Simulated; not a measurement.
# Ca: elastic constants, part 2 of 4

How stiff is the crystal, and how unevenly? Runs: cell and atoms relaxed (PAW); reference run (PAW); cell relaxed at 10 GPa (PAW); at 10 GPa (PAW).

DFT LDA. Earlier steps stand in the parts before.

**3. Reference run, PAW**

The COD cell was measured well above room temperature, so it is larger than a cold one.

input.yaml

```yaml
crystal:
  lattice:
    - [3.76930091678, 0.0, 0.0]
    - [-1.88465045839, 3.26431034844, 0.0]
    - [0.0, 0.0, 6.23191732877]
  atoms:
    - { symbol: Ca, position: [0.333333333333, 0.666666666667, 0.25] }
    - { symbol: Ca, position: [0.666666666667, 0.333333333333, 0.75] }
kpoints:
  mp_grid: { grid: [14, 14, 8] }
scf:
  occupations: { method: fermi_dirac, width: 0.05 }
hamiltonian:
  xc: lda
  pseudopotentials: { kind: paw }
elastic:
  mode: relaxed_ion
  stencil: two_point
  amplitude: 0.008
```

Started as:

```bash
dft run input.yaml --threads 1 --pin off --max-ram 2560MiB --backend cpu --events-out ev --progress --plain --runs-dir out
```

Output:

```text
Engine: dft
Pseudopotentials: kind: paw
Pseudopotential: Ca, paw, valence charge 10, recommended cutoff 420 eV (normal), Ca.paw
Functional definition: SPW92
  exchange = slater_x
  correlation = pw_c
Crystal: 2 atoms, lattice volume = 76.679 Å³
Basis set: ecut = 420 eV, 1521 PW (Γ)
Bands: 14, of which v1, the nominal top of the filled ones, is band 10 counted from 1 (9 counted from 0)
Symmetry: 24 space group operations
Space group: P63/mmc (ITA 194), of the structure as read, at distance tolerance 4.2e-5 Å
k-points: 120 of 1568
Non-local potential: Ca, projectors of the file, l = 0: 3, l = 1: 2, l = 2: 2
PAW form: soft (Blöchl's): semilocal exchange-correlation on the pseudo side does not see the compensation charge
PAW frozen core: Ca, regenerated for the run's functional, and the local potential with it (the file was generated under x = pbe(κ = 0.804, μ = 0.2195149727645171), c = pbe(β = 0.06672455060314922))
PAW one-centre angular grid: Ca, 110 points (default); XC on 64 Gauss nodes
Initial density: superposition of atomic densities (neutral atoms: chi_scale 0, normalization atom), corrected by the library's trained network
Initial wavefunctions: pseudopotential atomic-orbital guess
Functional: x = slater, c = lda
SCF iter   1: F=—  HF=-3545.211021 eV  |F-HF|=—  |Δ(HF+E_count)|=         —  Δρ=4.04e-3  dr2=7.74e-3  ethr=1.77e-3  ⟨swp⟩=7.3  Hψ=11308  notcnv=0
preconditioner: auto → Kerker (q_TF=auto, 2.181 Å⁻¹)  [metal: Δε(μ)=0.030 eV  Ē_g=2.561 eV  σ=0.050 eV  W_gap=0.15  n_scr=22 (ndim 8)  ℏωp=8.5 eV  f_vac=0.000  D(μ)=1.97/eV (n_scr^D=10)]
SCF iter   2: F=—  HF=-3545.210733 eV  |F-HF|=—  |Δ(HF+E_count)|=   2.88e-4  Δρ=2.25e-3  dr2=2.50e-3  ethr=3.87e-5  ⟨swp⟩=2.2  Hψ=3129  notcnv=0
SCF iter   3: F=—  HF=-3545.210748 eV  |F-HF|=—  |Δ(HF+E_count)|=   1.45e-5  Δρ=3.60e-4  dr2=1.62e-4  ethr=1.25e-5  ⟨swp⟩=2.3  Hψ=2184  notcnv=0
SCF iter   4: F=—  HF=-3545.210749 eV  |F-HF|=—  |Δ(HF+E_count)|=   1.74e-6  Δρ=9.46e-5  dr2=8.35e-6  ethr=8.09e-7  ⟨swp⟩=1.0  Hψ=1680  notcnv=0
SCF iter   5: F=—  HF=-3545.210748 eV  |F-HF|=—  |Δ(HF+E_count)|=   1.83e-6  Δρ=1.10e-5  dr2=1.20e-7  ethr=4.17e-8  ⟨swp⟩=1.8  Hψ=1827  notcnv=0
SCF iter   6: F=—  HF=-3545.210748 eV  |F-HF|=—  |Δ(HF+E_count)|=   6.54e-7  Δρ=3.03e-6  dr2=9.23e-9  ethr=5.98e-10  ⟨swp⟩=2.3  Hψ=2398  notcnv=0
SCF iter   7: F=—  HF=-3545.210748 eV  |F-HF|=—  |Δ(HF+E_count)|=   2.40e-9  Δρ=6.23e-7  dr2=4.80e-10  ethr=4.61e-11  ⟨swp⟩=2.0  Hψ=1946  notcnv=0
SCF iter   8: F=—  HF=-3545.210748 eV  |F-HF|=—  |Δ(HF+E_count)|=  9.82e-11  Δρ=1.27e-7  dr2=2.06e-11  ethr=2.40e-12  ⟨swp⟩=1.7  Hψ=1837  notcnv=0
SCF iter   9: F=—  HF=-3545.210748 eV  |F-HF|=—  |Δ(HF+E_count)|=  2.73e-12  Δρ=2.68e-8  dr2=4.39e-13  ethr=1.03e-13 (applied; sched 1.00e-12)  ⟨swp⟩=2.5  Hψ=2934  notcnv=0
SCF iter  10: F=-3545.210748 eV  HF=-3545.210748 eV  |F-HF|=0.00e0  |Δ(HF+E_count)|=  1.82e-12  Δρ=3.45e-9  dr2=6.03e-15  ethr=1.00e-12  ⟨swp⟩=4.0  Hψ=5025  notcnv=0
SCF 1 converged in 10 iterations: F = -3545.210748 eV  dr2 = 6.03e-15
Crystal: 2 atoms, lattice volume = 76.065 Å³
Basis set: ecut = 420 eV, 1517 PW (Γ)
Symmetry: 8 space group operations
k-points: 285 of 1568
Initial density: handed on by an earlier stage of this run
Initial wavefunctions: pseudopotential atomic-orbital guess (no wavefunctions were taken with the density)
iter 1 solved again at ethr=1.54e-4 eV; its pass at ethr=3.10e-3 eV (dr2=3.08e-2 eV) is discarded
SCF iter   1: F=—  HF=-3545.225021 eV  |F-HF|=—  |Δ(HF+E_count)|=         —  Δρ=7.93e-3  dr2=3.06e-2  ethr=1.54e-4  ⟨swp⟩=1.0  Hψ=32973  notcnv=0
preconditioner: auto → Kerker (q_TF=auto, 2.184 Å⁻¹)  [metal: Δε(μ)=0.025 eV  Ē_g=2.579 eV  σ=0.050 eV  W_gap=0.12  n_scr=22 (ndim 8)  ℏωp=8.5 eV  f_vac=0.000  D(μ)=1.95/eV (n_scr^D=10)]
SCF iter   2: F=—  HF=-3545.213471 eV  |F-HF|=—  |Δ(HF+E_count)|=   1.16e-2  Δρ=3.55e-3  dr2=6.90e-3  ethr=1.53e-4  ⟨swp⟩=3.0  Hψ=7639  notcnv=0
SCF iter   3: F=—  HF=-3545.210336 eV  |F-HF|=—  |Δ(HF+E_count)|=   3.13e-3  Δρ=4.26e-4  dr2=1.58e-4  ethr=3.45e-5  ⟨swp⟩=2.0  Hψ=7982  notcnv=0
SCF iter   4: F=—  HF=-3545.210301 eV  |F-HF|=—  |Δ(HF+E_count)|=   3.53e-5  Δρ=8.20e-5  dr2=5.42e-6  ethr=7.92e-7  ⟨swp⟩=2.3  Hψ=6257  notcnv=0
SCF iter   5: F=—  HF=-3545.210302 eV  |F-HF|=—  |Δ(HF+E_count)|=   3.86e-7  Δρ=1.77e-5  dr2=2.36e-7  ethr=2.71e-8  ⟨swp⟩=1.7  Hψ=5645  notcnv=0
SCF iter   6: F=—  HF=-3545.210302 eV  |F-HF|=—  |Δ(HF+E_count)|=   4.25e-7  Δρ=3.09e-6  dr2=7.33e-9  ethr=1.18e-9  ⟨swp⟩=2.5  Hψ=6824  notcnv=0
SCF iter   7: F=—  HF=-3545.210302 eV  |F-HF|=—  |Δ(HF+E_count)|=   1.43e-9  Δρ=8.72e-7  dr2=4.20e-10  ethr=3.67e-11  ⟨swp⟩=2.2  Hψ=6365  notcnv=0
SCF iter   8: F=—  HF=-3545.210302 eV  |F-HF|=—  |Δ(HF+E_count)|=  1.61e-10  Δρ=2.44e-7  dr2=3.69e-11  ethr=2.10e-12  ⟨swp⟩=2.0  Hψ=6148  notcnv=0
SCF iter   9: F=—  HF=-3545.210302 eV  |F-HF|=—  |Δ(HF+E_count)|=  2.73e-12  Δρ=4.95e-8  dr2=1.29e-12  ethr=1.85e-13 (applied; sched 1.00e-12)  ⟨swp⟩=2.0  Hψ=5937  notcnv=0
SCF iter  10: F=-3545.210302 eV  HF=-3545.210302 eV  |F-HF|=4.55e-13  |Δ(HF+E_count)|=  1.36e-12  Δρ=6.61e-9  dr2=2.99e-14  ethr=1.00e-12  ⟨swp⟩=4.5  Hψ=12389  notcnv=0
SCF 2 converged in 10 iterations: F = -3545.210302 eV  dr2 = 2.99e-14
relax step   1: F+E_penalty+E_count = -3545.21030196 eV  Δ(F+E_penalty+E_count) = +0.000e0 eV  max|allowed force component| = 8.206e-3 eV/Å  Δτ_max = 0.0000 Å  (10 SCF iters, accepted)
Initial wavefunctions: those handed on with the density
iter 1 solved again at ethr=1.23e-8 eV; its pass at ethr=3.10e-3 eV (dr2=2.46e-6 eV) is discarded
SCF iter   1: F=—  HF=-3545.210359 eV  |F-HF|=—  |Δ(HF+E_count)|=         —  Δρ=6.63e-5  dr2=1.57e-6  ethr=1.23e-8  ⟨swp⟩=3.1  Hψ=29556  notcnv=0
preconditioner: auto → Kerker (q_TF=auto, 2.184 Å⁻¹)  [metal: Δε(μ)=0.018 eV  Ē_g=2.548 eV  σ=0.050 eV  W_gap=0.09  n_scr=22 (ndim 8)  ℏωp=8.5 eV  f_vac=0.000  D(μ)=1.99/eV (n_scr^D=14)]
SCF iter   2: F=—  HF=-3545.210359 eV  |F-HF|=—  |Δ(HF+E_count)|=   4.37e-7  Δρ=3.96e-5  dr2=6.74e-7  ethr=7.83e-9  ⟨swp⟩=1.0  Hψ=3990  notcnv=0
SCF iter   3: F=—  HF=-3545.210359 eV  |F-HF|=—  |Δ(HF+E_count)|=   2.98e-7  Δρ=5.08e-6  dr2=2.40e-8  ethr=3.37e-9  ⟨swp⟩=1.3  Hψ=4115  notcnv=0
SCF iter   4: F=—  HF=-3545.210359 eV  |F-HF|=—  |Δ(HF+E_count)|=   1.02e-9  Δρ=1.29e-6  dr2=9.53e-10  ethr=1.20e-10  ⟨swp⟩=2.1  Hψ=6184  notcnv=0
SCF iter   5: F=—  HF=-3545.210359 eV  |F-HF|=—  |Δ(HF+E_count)|=  2.96e-10  Δρ=2.94e-7  dr2=7.95e-11  ethr=4.77e-12  ⟨swp⟩=2.8  Hψ=7219  notcnv=0
SCF iter   6: F=—  HF=-3545.210359 eV  |F-HF|=—  |Δ(HF+E_count)|=  4.55e-13  Δρ=6.60e-8  dr2=2.81e-12  ethr=3.97e-13 (applied; sched 1.00e-12)  ⟨swp⟩=2.3  Hψ=5986  notcnv=0
SCF iter   7: F=-3545.210359 eV  HF=-3545.210359 eV  |F-HF|=4.55e-13  |Δ(HF+E_count)|=  1.36e-12  Δρ=1.19e-8  dr2=9.64e-14  ethr=1.00e-12  ⟨swp⟩=3.0  Hψ=15032  notcnv=0
SCF 3 converged in 7 iterations: F = -3545.210359 eV  dr2 = 9.64e-14
relax step   2: F+E_penalty+E_count = -3545.21035935 eV  Δ(F+E_penalty+E_count) = -5.739e-5 eV  max|allowed force component| = 5.090e-3 eV/Å  Δτ_max = 0.0043 Å  (7 SCF iters, accepted)
SCF iter   1: F=—  HF=-3545.210392 eV  |F-HF|=—  |Δ(HF+E_count)|=         —  Δρ=1.08e-4  dr2=4.24e-6  ethr=2.09e-7  ⟨swp⟩=9.8  Hψ=26682  notcnv=0
preconditioner: auto → Kerker (q_TF=auto, 2.184 Å⁻¹)  [metal: Δε(μ)=0.017 eV  Ē_g=2.548 eV  σ=0.050 eV  W_gap=0.09  n_scr=22 (ndim 8)  ℏωp=8.5 eV  f_vac=0.000  D(μ)=1.99/eV (n_scr^D=14)]
SCF iter   2: F=—  HF=-3545.210394 eV  |F-HF|=—  |Δ(HF+E_count)|=   1.50e-6  Δρ=6.44e-5  dr2=1.77e-6  ethr=2.12e-8  ⟨swp⟩=1.0  Hψ=6270  notcnv=0
SCF iter   3: F=—  HF=-3545.210394 eV  |F-HF|=—  |Δ(HF+E_count)|=   4.95e-7  Δρ=8.46e-6  dr2=7.94e-8  ethr=8.84e-9  ⟨swp⟩=1.4  Hψ=4154  notcnv=0
SCF iter   4: F=—  HF=-3545.210394 eV  |F-HF|=—  |Δ(HF+E_count)|=   2.81e-9  Δρ=3.29e-6  dr2=1.17e-8  ethr=3.97e-10  ⟨swp⟩=1.0  Hψ=3998  notcnv=0
SCF iter   5: F=—  HF=-3545.210394 eV  |F-HF|=—  |Δ(HF+E_count)|=   1.83e-9  Δρ=4.45e-7  dr2=1.83e-10  ethr=5.86e-11  ⟨swp⟩=1.9  Hψ=4513  notcnv=0
SCF iter   6: F=—  HF=-3545.210394 eV  |F-HF|=—  |Δ(HF+E_count)|=  9.55e-12  Δρ=1.52e-7  dr2=1.07e-11  ethr=9.16e-13 (applied; sched 1.00e-12)  ⟨swp⟩=2.0  Hψ=6147  notcnv=0
SCF iter   7: F=—  HF=-3545.210394 eV  |F-HF|=—  |Δ(HF+E_count)|=  9.09e-13  Δρ=2.80e-8  dr2=5.31e-13  ethr=5.35e-14 (applied; sched 1.00e-12)  ⟨swp⟩=2.0  Hψ=5986  notcnv=0
SCF iter   8: F=-3545.210394 eV  HF=-3545.210394 eV  |F-HF|=9.09e-13  |Δ(HF+E_count)|=  9.09e-13  Δρ=4.33e-9  dr2=1.19e-14  ethr=1.00e-12  ⟨swp⟩=4.0  Hψ=13934  notcnv=0
SCF 4 converged in 8 iterations: F = -3545.210394 eV  dr2 = 1.19e-14
relax step   3: F+E_penalty+E_count = -3545.21039435 eV  Δ(F+E_penalty+E_count) = -3.500e-5 eV  max|allowed force component| = 1.502e-4 eV/Å  Δτ_max = 0.0070 Å  (8 SCF iters, accepted)
[... 7 lines left out ...]
relax step   4: F+E_penalty+E_count = -3545.21039438 eV  Δ(F+E_penalty+E_count) = -2.978e-8 eV  max|allowed force component| = 2.596e-6 eV/Å  Δτ_max = 0.0002 Å  (6 SCF iters, accepted)
[... 18 lines left out ...]
relax step   1: F+E_penalty+E_count = -3545.20997522 eV  Δ(F+E_penalty+E_count) = +0.000e0 eV  max|allowed force component| = 8.175e-3 eV/Å  Δτ_max = 0.0000 Å  (10 SCF iters, accepted)
[... 16 lines left out ...]
relax step   1: F+E_penalty+E_count = -3545.21061334 eV  Δ(F+E_penalty+E_count) = +0.000e0 eV  max|allowed force component| = 2.617e-4 eV/Å  Δτ_max = 0.0000 Å  (10 SCF iters, accepted)
[... 8 lines left out ...]
relax step   2: F+E_penalty+E_count = -3545.21061340 eV  Δ(F+E_penalty+E_count) = -5.797e-8 eV  max|allowed force component| = 1.622e-4 eV/Å  Δτ_max = 0.0001 Å  (5 SCF iters, accepted)
[... 7 lines left out ...]
relax step   3: F+E_penalty+E_count = -3545.21061343 eV  Δ(F+E_penalty+E_count) = -3.613e-8 eV  max|allowed force component| = 2.264e-5 eV/Å  Δτ_max = 0.0002 Å  (6 SCF iters, accepted)
[... 16 lines left out ...]
relax step   1: F+E_penalty+E_count = -3545.21061334 eV  Δ(F+E_penalty+E_count) = +0.000e0 eV  max|allowed force component| = 2.617e-4 eV/Å  Δτ_max = 0.0000 Å  (10 SCF iters, accepted)
iter 1 solved again at ethr=9.15e-11 eV; its pass at ethr=3.10e-3 eV (dr2=1.83e-8 eV) is discarded
SCF iter   1: F=—  HF=-3545.210613 eV  |F-HF|=—  |Δ(HF+E_count)|=         —  Δρ=5.55e-6  dr2=1.27e-8  ethr=9.15e-11  ⟨swp⟩=3.1  Hψ=43671  notcnv=0
SCF iter   2: F=—  HF=-3545.210613 eV  |F-HF|=—  |Δ(HF+E_count)|=   2.90e-9  Δρ=3.31e-6  dr2=5.37e-9  ethr=6.36e-11  ⟨swp⟩=1.0  Hψ=6006  notcnv=0
SCF iter   3: F=—  HF=-3545.210613 eV  |F-HF|=—  |Δ(HF+E_count)|=   1.98e-9  Δρ=4.22e-7  dr2=1.73e-10  ethr=2.68e-11  ⟨swp⟩=1.8  Hψ=6443  notcnv=0
SCF iter   4: F=—  HF=-3545.210613 eV  |F-HF|=—  |Δ(HF+E_count)|=  7.28e-12  Δρ=1.08e-7  dr2=7.18e-12  ethr=8.63e-13 (applied; sched 1.00e-12)  ⟨swp⟩=2.1  Hψ=9353  notcnv=0
SCF iter   5: F=—  HF=-3545.210613 eV  |F-HF|=—  |Δ(HF+E_count)|=  1.82e-12  Δρ=2.43e-8  dr2=5.24e-13  ethr=3.59e-14 (applied; sched 1.00e-12)  ⟨swp⟩=2.9  Hψ=11001  notcnv=0
SCF iter   6: F=-3545.210613 eV  HF=-3545.210613 eV  |F-HF|=4.55e-13  |Δ(HF+E_count)|=    0.00e0  Δρ=5.35e-9  dr2=1.96e-14  ethr=1.00e-12  ⟨swp⟩=4.0  Hψ=17557  notcnv=0
SCF 18 converged in 6 iterations: F = -3545.210613 eV  dr2 = 1.96e-14
relax step   2: F+E_penalty+E_count = -3545.21061343 eV  Δ(F+E_penalty+E_count) = -9.394e-8 eV  max|allowed force component| = 3.275e-5 eV/Å  Δτ_max = 0.0004 Å  (6 SCF iters, accepted)
iter 1 solved again at ethr=1.00e-12 eV; its pass at ethr=3.10e-3 eV (dr2=2.09e-14 eV) is discarded
SCF iter   1: F=—  HF=-3545.210613 eV  |F-HF|=—  |Δ(HF+E_count)|=         —  Δρ=5.36e-9  dr2=1.96e-14  ethr=1.00e-12  ⟨swp⟩=1.2  Hψ=40955  notcnv=0
SCF iter   2: F=-3545.210613 eV  HF=-3545.210613 eV  |F-HF|=9.09e-13  |Δ(HF+E_count)|=  1.36e-12  Δρ=3.52e-9  dr2=9.49e-15  ethr=1.00e-12  ⟨swp⟩=4.0  Hψ=20184  notcnv=0
SCF 19 converged in 2 iterations: F = -3545.210613 eV  dr2 = 9.49e-15
SCF converged after 10 iterations
Free energy (F): -3545.210748 eV
Harris-Foulkes:  -3545.210748 eV  (|F-HF|=0.00e0)
Internal energy: -3545.192686 eV  (E = F + TS)
E sigma→0 (E₀):  -3545.201717 eV
Entropy (-TS):   -0.018063 eV (-9.031 meV/atom)
Fermi energy:    5.485235 eV
--- Per-component energies (eV) ---
  E_band       = -334.413040
  E_kinetic    = 551.798460
  E_local      = -1644.623596  (includes V_loc(G=0)·N_el)
  E_nonlocal   = 134.536856
  E_hartree    = 546.306021
  E_xc         = -268.020251
  E_vxc        = -336.836837  (∫ρ·V_xc dr)
  E_paw        = -1632.407841  (= ΣΔE_a)
  E_vpaw       = -131.899957  (= ΣTr[D̂ρ^β])
  E_aug_tail   = -0.000010  (compensation charges beyond the density's cutoff)
  E_ewald      = -1233.348657
  E_core_change = 0.566332  (= ΣΔE_core)
  E_smearing   = -0.018063  (= −TS)
  E_closure    = 0.000000  (closes the sum)
  Σ components = -3545.210748   (vs F -3545.210748, Δ=0.00e0)
--- Forces (eV/Å), atoms counted from 1 ---
  atom   1  Ca     0.00000000    -0.00000000     0.00000000
  atom   2  Ca    -0.00000000     0.00000000     0.00000000
  max |Σ_I F_I| component: 4.63e-18 eV/Å
--- Stress (GPa, compression-positive) ---
       -0.046290       0.000000       0.000000
        0.000000      -0.046290       0.000000
        0.000000       0.000000      -0.021615
  P = ⅓ Tr σ = -0.0381 GPa (-0.381 kbar)
--- Band table (eV; the first three rows and the last of 120) ---
  k-point 0: bands = ["-36.0046", "-35.9833", "-17.3351", "-17.1722", "-17.1722", "-17.1466", "-17.1466", "-17.1385", "1.2355", "4.2996", "5.3525", "7.6929", "7.7638", "7.7638"]
  k-point 1: bands = ["-36.0038", "-35.9841", "-17.3278", "-17.1713", "-17.1713", "-17.1476", "-17.1476", "-17.1461", "1.3071", "4.0041", "5.5902", "7.6263", "7.7434", "7.7434"]
  k-point 2: bands = ["-36.0015", "-35.9864", "-17.3069", "-17.1685", "-17.1685", "-17.1679", "-17.1504", "-17.1504", "1.5188", "3.4460", "6.0012", "7.4364", "7.7122", "7.7122"]
  k-point 119: bands = ["-35.9763", "-35.9763", "-17.3082", "-17.3082", "-17.2655", "-17.2655", "-17.1789", "-17.1789", "5.4747", "5.4747", "5.8090", "5.8090", "6.1228", "6.1228"]
--- Elastic constants: 3 strain directions × 2 members + reference (group order 24) ---
  dense FFT box of the reference and of every strained cell: 27×27×45
  strains applied: 11, 33, 23; error gains: componentwise 1.00 (the most a stress slope's error grows in a printed constant), spectral 1.41 (1 for all six strains in a standard setting)
  C = ∂σ_k/∂η_j (tension-positive GPa; Voigt order 11 22 33 23 13 12):
        33.806     15.945      7.167      0.000      0.000      0.000
        15.945     33.806      7.167      0.000      0.000      0.000
         7.125      7.125     46.472      0.000      0.000      0.000
         0.000      0.000      0.000      8.817     -0.000      0.000
         0.000      0.000      0.000     -0.000      8.817      0.000
        -0.000      0.000      0.000      0.000      0.000      8.930
  reference stress σ⁰ (GPa):      0.046      0.046      0.022     -0.000     -0.000     -0.000
  C* (energy form; C + prestress term) asymmetry max|C*_kj − C*_jk| = 6.612e-2 GPa — a small one proves nothing (zero by symmetry where the batch's group is 432, −43m or m−3m); a large one is finite-difference/SCF noise where every solve meets its electron count
  moduli (Voigt/Reuss/Hill, GPa): K = 19.40/19.37/19.38   G = 10.90/9.93/10.42   E = 26.50   ν = 0.272
  mechanically stable: yes (min eigenvalue of sym C = 8.82 GPa)
  strain η (Voigt 11):  stress-route row diagonal C_11 = 33.81 GPa, energy-path curvature d²(F+E_count+ΔE)/dδ²/Ω₀ = 33.80 GPa
         δ    σ_11 (GPa)             F (eV)   n_scf  n_hpsi   n_pw
    -8.000e-3      -0.2347       -3545.2103944       2   45458   1517   relax 4 steps, max|allowed force component| 2.60e-6 eV/Å
     8.000e-3       0.3061       -3545.2100670       2   45651   1541   relax 3 steps, max|allowed force component| 1.08e-5 eV/Å
  strain η (Voigt 33):  stress-route row diagonal C_33 = 46.47 GPa, energy-path curvature d²(F+E_count+ΔE)/dδ²/Ω₀ = 46.60 GPa
         δ    σ_33 (GPa)             F (eV)   n_scf  n_hpsi   n_pw
    -8.000e-3      -0.3517       -3545.2101153       8   33717   1520   relax 0 steps, max|allowed force component| 2.43e-17 eV/Å
     8.000e-3       0.3918       -3545.2099539       7   30542   1533   relax 0 steps, max|allowed force component| 5.64e-18 eV/Å
  strain η (Voigt 23):  stress-route row diagonal C_44 = 8.82 GPa, energy-path curvature d²(F+E_count+ΔE)/dδ²/Ω₀ = 8.81 GPa
         δ    σ_23 (GPa)             F (eV)   n_scf  n_hpsi   n_pw
    -8.000e-3      -0.0705       -3545.2106134       2   68914   1517   relax 3 steps, max|allowed force component| 2.26e-5 eV/Å
     8.000e-3       0.0705       -3545.2106134       2   68637   1517   relax 2 steps, max|allowed force component| 3.28e-5 eV/Å
```

Run time: 3.4 min. Hardware: 1 thread of Arm Neoverse V2, shared host; peak memory 0.64 GiB.

C in GPa (Voigt order xx, yy, zz, yz, xz, xy):

```
33.8 15.9  7.1  0.0  0.0  0.0
15.9 33.8  7.1  0.0  0.0  0.0
 7.1  7.1 46.5  0.0  0.0  0.0
 0.0  0.0  0.0  8.8  0.0  0.0
 0.0  0.0  0.0  0.0  8.8  0.0
 0.0  0.0  0.0  0.0  0.0  8.9
```

(Continued in part 3 of 4.)
